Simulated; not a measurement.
**Te2Au (001): surface energy and levels**

Aim: for Te2Au, find the bulk's equilibrium cell, then cut the (001) surface, relax it and get its surface energy and levels.

Program: an electronic-structure code. Level of theory: DFT PBEsol, scalar-relativistic, plane waves, PAW. These are calculated values, not measurements.

## Step 1: The system as given

The structure is monoclinic, space group C2/m (No. 12). The conventional cell has a = 7.189 Å, b = 4.407 Å, c = 5.069 Å, α = 90.00°, β = 90.04°, γ = 90.00°. Te (site symmetry m) has 3 Au at 2.67 to 2.97 Å as nearest neighbours. Au (site symmetry 2/m) has 6 Te at 2.67 to 2.97 Å as nearest neighbours.

As a file:

```
CELL_PARAMETERS angstrom
3.59450 -2.20350 0.00000
3.59450 2.20350 0.00000
-0.00354 0.00000 5.06900
ATOMIC_POSITIONS crystal
Te 0.68840 0.68840 0.71220
Te 0.31160 0.31160 0.28780
Au 0.00000 0.00000 0.00000
```

The structure comes from the Crystallography Open Database.

## Step 2: Quick check of gap, pressure and forces

The input, input.yaml:

```yaml
crystal:
  lattice:
    - [3.5945, -2.2035, 0.0]
    - [3.5945, 2.2035, 0.0]
    - [-0.00354, 0.0, 5.069]
  atoms:
    - { symbol: Te, position: [0.6884, 0.6884, 0.7122] }
    - { symbol: Te, position: [0.3116, 0.3116, 0.2878] }
    - { symbol: Au, position: [0.0, 0.0, 0.0] }
basis:
  ecutwfc: 420
kpoints:
  mp_grid: { grid: [6, 6, 4] }
hamiltonian:
  xc: pbesol
scf:
  occupations: { method: gaussian, width: 0.1 }
output:
  forces: true
  stress: true
  eigenvalues: true
```

On the command line:

```bash
dft run input.yaml --threads 1 --pin off --max-ram 2560MiB --backend cpu --events-out ev --progress --plain --runs-dir out
```

Log (excerpt; [...] marks lines left out):

```text
Warning: RAYON_NUM_THREADS=1 ignored (pool sized by the plan → 1); use --threads N
[...]
Pseudopotentials: kind: paw
Pseudopotential: Te, paw, valence charge 16, recommended cutoff 420 eV (normal), Te.paw
Pseudopotential: Au, paw, valence charge 19, recommended cutoff 420 eV (normal), Au.paw
Functional definition: PBEsol
[...]
Crystal: 3 atoms, lattice volume = 80.298 Å³
Basis set: ecut = 420 eV, 1551 PW (Γ), exchange–correlation on 60×60×72 points (8 copies of the dense FFT grid, shifted against one another)
Bands: 31, of which v1, the nominal top of the filled ones, is band 26 counted from 1 (25 counted from 0)
Symmetry: 4 space group operations
Space group: C2/m (ITA 12), of the structure as read, at distance tolerance 4.3e-5 Å
[...]
SCF iter   7: F=-26810.320940 eV  HF=-26810.320940 eV  |F-HF|=2.82e-8  |Δ(HF+E_count)|=   1.63e-9  Δρ=6.46e-6  dr2=6.29e-8  ethr=1.96e-10  ⟨swp⟩=9.0  Hψ=6543  notcnv=0
[...]
SCF converged after 7 iterations
Free energy (F): -26810.320940 eV
[...]
E sigma→0 (E₀):  -26810.313886 eV
Entropy (-TS):   -0.014110 eV (-4.703 meV/atom)
Fermi energy:    11.942293 eV
[...]
--- Forces (eV/Å), atoms counted from 1 ---
  atom   1  Te    -0.19500409     0.00000000    -0.10248650
  atom   2  Te     0.19500409    -0.00000000     0.10248650
  atom   3  Au    -0.00000000     0.00000000     0.00000000
[...]
--- Stress (GPa, compression-positive) ---
       -0.559596      -0.000000       1.323832
       -0.000000      -4.189694       0.000000
        1.323832       0.000000      -2.025314
  P = ⅓ Tr σ = -2.2582 GPa (-22.582 kbar)
--- Band table (eV; the first three rows and the last of 47) ---
[...]
```

Run time: 1.8 s. Hardware: 1 thread of AMD EPYC 9R45 (Zen 5), shared host; peak memory 0.45 GiB.

Read-out: pressure -2.3 GPa, largest force 0.22 eV/Å, gap on this mesh none (metal). The gap decides the next run's mesh: 12×12×8 points.

(Continued in part 2 of 4.)
